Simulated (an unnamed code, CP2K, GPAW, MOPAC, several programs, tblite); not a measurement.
# TlF from cheap methods to r2SCAN, part 2 of 2

Aim: run TlF through methods of unlike cost and see what each gets, and at what price.

Several programs; a static lattice, no spin polarisation. The steps go on from the part before.

## Step 7: PBE (plane waves, the unnamed code)

Contents of input.yaml:

```yaml
crystal:
  lattice:
    - [5.0224688926, 0.0, 0.0]
    - [0.0, 5.3794143659, 0.0]
    - [0.0, 0.0, 6.0497723929]
  atoms:
    - { symbol: Tl, position: [0.75, 0.2632017303, 0.5447632175] }
    - { symbol: Tl, position: [0.25, 0.7367982697, 0.5447632175] }
    - { symbol: Tl, position: [0.75, 0.7632017303, 0.0213867825] }
    - { symbol: Tl, position: [0.25, 0.2367982697, 0.0213867825] }
    - { symbol: F, position: [0.75, 0.3186842101, 0.1467291442] }
    - { symbol: F, position: [0.25, 0.6813157899, 0.1467291442] }
    - { symbol: F, position: [0.75, 0.8186842101, 0.4194208558] }
    - { symbol: F, position: [0.25, 0.1813157899, 0.4194208558] }
kpoints:
  mp_grid: { grid: [6, 6, 4] }
  band_path:
    path:
      - [0.0, 0.0, 0.0]
      - [0.0, 0.0, -0.5]
      - [0.0, 0.5, -0.5]
      - [0.0, 0.5, 0.0]
      - [0.5, 0.0, 0.0]
      - [0.5, 0.0, -0.5]
      - [0.5, 0.5, -0.5]
      - [0.5, 0.5, 0.0]
      - [0.401042, 0.432292, -0.5]
      - [0.35, 0.5, -0.5]
    npoints: 1
hamiltonian:
  xc: pbe
scf:
  occupations: { method: fixed }
  n_extra_bands: 6
output:
  forces: true
  stress: true
  eigenvalues: true
```

Started as:

```console
> dft run input.yaml --threads 2 --pin off --max-ram 3686MiB --backend cpu --events-out ev --progress --plain --runs-dir out
```

The log of the run, cut to the lines that bear on the results:

```text
Warning: RAYON_NUM_THREADS=2 ignored (pool sized by the plan → 2); use --threads N
scf.n_extra_bands = 6 over 40 filled bands (N_el = 80.0): the run solves 46 bands
[...]
Pseudopotentials: kind: paw
Pseudopotential: Tl, paw, valence charge 13, recommended cutoff 420 eV (normal), Tl.paw
Pseudopotential: F, paw, valence charge 7, recommended cutoff 420 eV (normal), F.paw
Functional definition: PBE
[...]
Crystal: 8 atoms, lattice volume = 163.452 Å³
Basis set: ecut = 420 eV, 3185 PW (Γ), exchange–correlation on 72×72×90 points (8 copies of the dense FFT grid, shifted against one another)
Bands: 46, of which v1, the nominal top of the filled ones, is band 40 counted from 1 (39 counted from 0)
Symmetry: 8 space group operations
Space group: Pbcm (ITA 57), of the structure as read, at distance tolerance 5.5e-5 Å
k-points: 48 of 144
[...]
NSCF: frozen V_eff on 10 k-points
SCF converged after 7 iterations
Free energy (F): -49012.525100 eV
[...]
E sigma→0 (E₀):  -49012.525100 eV
Fermi energy:    5.707542 eV
[...]
--- Forces (eV/Å), atoms counted from 1 ---
  atom   1  Tl    -0.00000000     0.06779125     0.20227454
  atom   2  Tl    -0.00000000    -0.06779125     0.20227454
  atom   3  Tl     0.00000000     0.06779125    -0.20227454
  atom   4  Tl     0.00000000    -0.06779125    -0.20227454
  atom   5  F      0.00000000    -0.04878028    -0.11738815
  atom   6  F      0.00000000     0.04878028    -0.11738815
  atom   7  F     -0.00000000    -0.04878028     0.11738815
  atom   8  F     -0.00000000     0.04878028     0.11738815
[...]
--- Stress (GPa, compression-positive) ---
        3.978261       0.000000      -0.000000
        0.000000       3.982421       0.000000
       -0.000000       0.000000       3.857643
  P = ⅓ Tr σ = 3.9394 GPa (39.394 kbar)
--- Band table (eV; the first three rows and the last of 48) ---
[...]
```

It took 13 s on 2 threads of Arm Neoverse V2, shared host; peak memory 0.54 GiB.

Gap 2.77 eV; pressure 3.9 GPa.

## Step 8: r2SCAN (plane waves, the unnamed code)

input.yaml, as its differences from that of step 7:

```diff
@@ -30,3 +30,3 @@
 hamiltonian:
-  xc: pbe
+  xc: r2scan
 scf:
```

Started as:

```console
> dft run input.yaml --threads 2 --pin off --max-ram 3686MiB --backend cpu --events-out ev --progress --plain --runs-dir out
```

The log of the run:

```text
Warning: RAYON_NUM_THREADS=2 ignored (pool sized by the plan → 2); use --threads N
scf.n_extra_bands = 6 over 40 filled bands (N_el = 80.0): the run solves 46 bands
Engine: dft, aarch64-unknown-linux-gnu
Pseudopotentials: kind: paw
Pseudopotential: Tl, paw, valence charge 13, recommended cutoff 500 eV (meta_gga), Tl.paw
Pseudopotential: F, paw, valence charge 7, recommended cutoff 500 eV (meta_gga), F.paw
Functional definition: r2SCAN
  parameter k0 = 0.174
  parameter k1 = 0.065
  parameter a1 = 4.9479
  exchange = r2scan_x(k0 = k0, k1 = k1, a1 = a1)
  correlation = r2scan_c
Crystal: 8 atoms, lattice volume = 163.452 Å³
Basis set: ecut = 500 eV, 4159 PW (Γ), exchange–correlation on 160×160×180 points (64 copies of the dense FFT grid, shifted against one another)
Bands: 46, of which v1, the nominal top of the filled ones, is band 40 counted from 1 (39 counted from 0)
Symmetry: 8 space group operations
Space group: Pbcm (ITA 57), of the structure as read, at distance tolerance 5.5e-5 Å
k-points: 48 of 144
Non-local potential: Tl, projectors of the file, l = 0: 2, l = 1: 2, l = 2: 2, l = 3: 1
Non-local potential: F, projectors of the file, l = 0: 2, l = 1: 2, l = 2: 1
PAW form: soft (Blöchl's): semilocal exchange-correlation on the pseudo side does not see the compensation charge
PAW frozen core: Tl, regenerated for the run's functional (the file was generated under x = pbe(κ = 0.804, μ = 0.2195149727645171), c = pbe(β = 0.06672455060314922))
PAW frozen core: F, regenerated for the run's functional (the file was generated under x = pbe(κ = 0.804, μ = 0.2195149727645171), c = pbe(β = 0.06672455060314922))
PAW one-centre angular grid: Tl, 590 points (default); XC on 160 Gauss nodes
PAW one-centre angular grid: F, 302 points (default); XC on 160 Gauss nodes
Initial density: superposition of atomic densities (neutral atoms: chi_scale 0, normalization atom), corrected by the library's trained network
Initial wavefunctions: pseudopotential atomic-orbital guess
Functional: x = r2scan, c = r2scan; τ floored in thin density (d = 2e-4 eV/Å³)
SCF iter   1: F=—  HF=-49076.749071 eV  |F-HF|=—  |Δ(HF+E_count)|=         —  Δρ=9.66e-3  dr2=1.32e-1  dr2_τ=1.18e-1  ethr=1.77e-3  ⟨swp⟩=5.0  Hψ=6652  notcnv=0  defer=176
preconditioner: auto → Resta (q_TF=auto, 2.422 Å⁻¹)  ε∞=4.6  [insulator: Δε(μ)=3.320 eV  Ē_g=13.689 eV  n_scr=34 (ndim 8)  ℏωp=26.0 eV  f_vac=0.006  ε∞_Penn≈4.6]
SCF iter   2: F=—  HF=-49076.789452 eV  |F-HF|=—  |Δ(HF+E_count)|=   4.04e-2  Δρ=4.04e-3  dr2=1.53e-2  dr2_τ=2.66e-3  ethr=1.65e-4  ⟨swp⟩=2.3  Hψ=4596  notcnv=0  defer=178
SCF iter   3: F=—  HF=-49076.787002 eV  |F-HF|=—  |Δ(HF+E_count)|=   2.45e-3  Δρ=1.20e-3  dr2=2.20e-3  dr2_τ=2.24e-4  ethr=1.92e-5  ⟨swp⟩=2.0  Hψ=3951  notcnv=0  defer=186
SCF iter   4: F=—  HF=-49076.786715 eV  |F-HF|=—  |Δ(HF+E_count)|=   2.87e-4  Δρ=4.93e-4  dr2=1.81e-4  dr2_τ=3.61e-5  ethr=2.76e-6  ⟨swp⟩=2.2  Hψ=3207  notcnv=0  defer=186
SCF iter   5: F=—  HF=-49076.786769 eV  |F-HF|=—  |Δ(HF+E_count)|=   5.35e-5  Δρ=8.12e-5  dr2=8.63e-6  dr2_τ=8.75e-7  ethr=2.26e-7  ⟨swp⟩=2.1  Hψ=3632  notcnv=0  defer=89
SCF iter   6: F=—  HF=-49076.786675 eV  |F-HF|=—  |Δ(HF+E_count)|=   9.34e-5  Δρ=1.96e-5  dr2=6.56e-7  dr2_τ=4.40e-8  ethr=1.08e-8  ⟨swp⟩=2.0  Hψ=4041  notcnv=0  defer=87
SCF iter   7: F=-49076.786675 eV  HF=-49076.786675 eV  |F-HF|=4.58e-10  |Δ(HF+E_count)|=   1.29e-7  Δρ=4.04e-6  dr2=3.74e-8  dr2_τ=8.78e-10  ethr=1.25e-10  ⟨swp⟩=9.9  Hψ=10532  notcnv=0
SCF 1 converged in 7 iterations: F = -49076.786675 eV  dr2 = 3.74e-8
NSCF: frozen V_eff on 10 k-points
SCF converged after 7 iterations
Free energy (F): -49076.786675 eV
Harris-Foulkes:  -49076.786675 eV  (|F-HF|=4.58e-10)
Internal energy: -49076.786675 eV  (E = F + TS)
E sigma→0 (E₀):  -49076.786675 eV
Fermi energy:    5.363693 eV
--- Per-component energies (eV) ---
  E_band       = -207.111028
  E_kinetic    = 2167.202857
  E_local      = -6270.506200  (includes V_loc(G=0)·N_el)
  E_nonlocal   = 1564.536822
  E_hartree    = 2365.293843
  E_xc         = -1194.506580
  E_vxc        = -1094.566029  (∫ρ·V_xc dr)
  E_paw        = -41573.542632  (= ΣΔE_a)
  E_vpaw       = -1386.767114  (= ΣTr[D̂ρ^β])
  E_aug_tail   = 0.004108  (compensation charges beyond the density's cutoff)
  E_vtau       = 82.392406  (kinetic-family band-sum trace: ∫τ·v_τ [+ j·A + Jᵃ·Aᵃ] dr)
  E_ewald      = -6139.302371
  E_core_change = 4.033478  (= ΣΔE_core)
  E_smearing   = -0.000000  (= −TS)
  E_closure    = 0.000000  (closes the sum)
  Σ components = -49076.786675   (vs F -49076.786675, Δ=0.00e0)
--- Forces (eV/Å), atoms counted from 1 ---
  atom   1  Tl    -0.00000000     0.00182018     0.01005291
  atom   2  Tl     0.00000000    -0.00182018     0.01005291
  atom   3  Tl    -0.00000000     0.00182018    -0.01005291
  atom   4  Tl     0.00000000    -0.00182018    -0.01005291
  atom   5  F     -0.00000000    -0.00262813    -0.00862519
  atom   6  F      0.00000000     0.00262813    -0.00862519
  atom   7  F      0.00000000    -0.00262813     0.00862519
  atom   8  F      0.00000000     0.00262813     0.00862519
  max |Σ_I F_I| component: 2.17e-18 eV/Å
--- Stress (GPa, compression-positive) ---
        1.300319       0.000000      -0.000000
        0.000000       1.317240       0.000000
       -0.000000       0.000000       1.247904
  P = ⅓ Tr σ = 1.2885 GPa (12.885 kbar)
--- Band table (eV; the first three rows and the last of 48) ---
[... 4 lines left out ...]
```

Run time: 25 s. Hardware: 2 threads of Arm Neoverse V2, shared host; peak memory 0.85 GiB.

Gap 3.16 eV; pressure 1.3 GPa.

## Step 9: All methods side by side

Run the same way but not shown above: PM6, PM7, PBE/DZVP.

Gap and time are those of the single point on the reference cell; the volume comes from each method's relaxation, or else from its energy curve; the modulus is at fixed shape. Times are rough (shared host). GLLB-SC's gap includes its derivative discontinuity.

| method | kind | gap (eV) | volume (Å³/atom) | B₀ (GPa) | atoms computed | CPU time |
| --- | --- | --- | --- | --- | --- | --- |
| PM6 | semi-empirical | 2.15 | – | – | 64 | – |
| PM7 | semi-empirical | 9.83 | – | – | 64 | – |
| GFN1-xTB (tblite) | tight binding | 2.80 | 20.86 | 59 | 64 | – |
| GFN2-xTB (tblite) | tight binding | 5.09 | 20.80 | 51 | 64 | – |
| PBE/DZVP | small basis | 2.72 | 22.68 | 34 | 8 | – |
| PBE/SZV | small basis | 2.63 | – | – | 8 | – |
| coarse PBE | low cutoff and mesh | 2.81 | – | – | 8 | 3 s |
| GLLB-SC | model potential | 4.86 | – | – | 8 | – |
| PBE | plane waves | 2.77 | – | – | 8 | 26 s |
| r2SCAN | plane waves | 3.16 | – | – | 8 | 50 s |

## Step 10: Summary of results

This closing draws on all 2 parts.

| quantity | value |
| --- | --- |
| r2SCAN | gap 3.16 eV |
| gap: nearest and farthest of the other methods | GFN1-xTB (tblite), coarse PBE (about 0.36 eV off); PM7 (+6.67 eV) |

What this shows: For the gap (full PBE left aside), GFN1-xTB (tblite), coarse PBE tie for nearest to r2SCAN; PM7 is farthest. A minimal basis or a coarse cutoff and mesh shifts results by its own error, so closeness to r2SCAN can be chance. Cluster runs see only the k-points that fold onto the zone centre, so their gaps can miss the band edges. GLLB-SC is compared with its derivative discontinuity added. No r2SCAN modulus is at hand, so moduli aren't ranked. r2SCAN is a yardstick, not the truth: it usually gives gaps below the measured ones. Spin-orbit coupling is left out throughout.
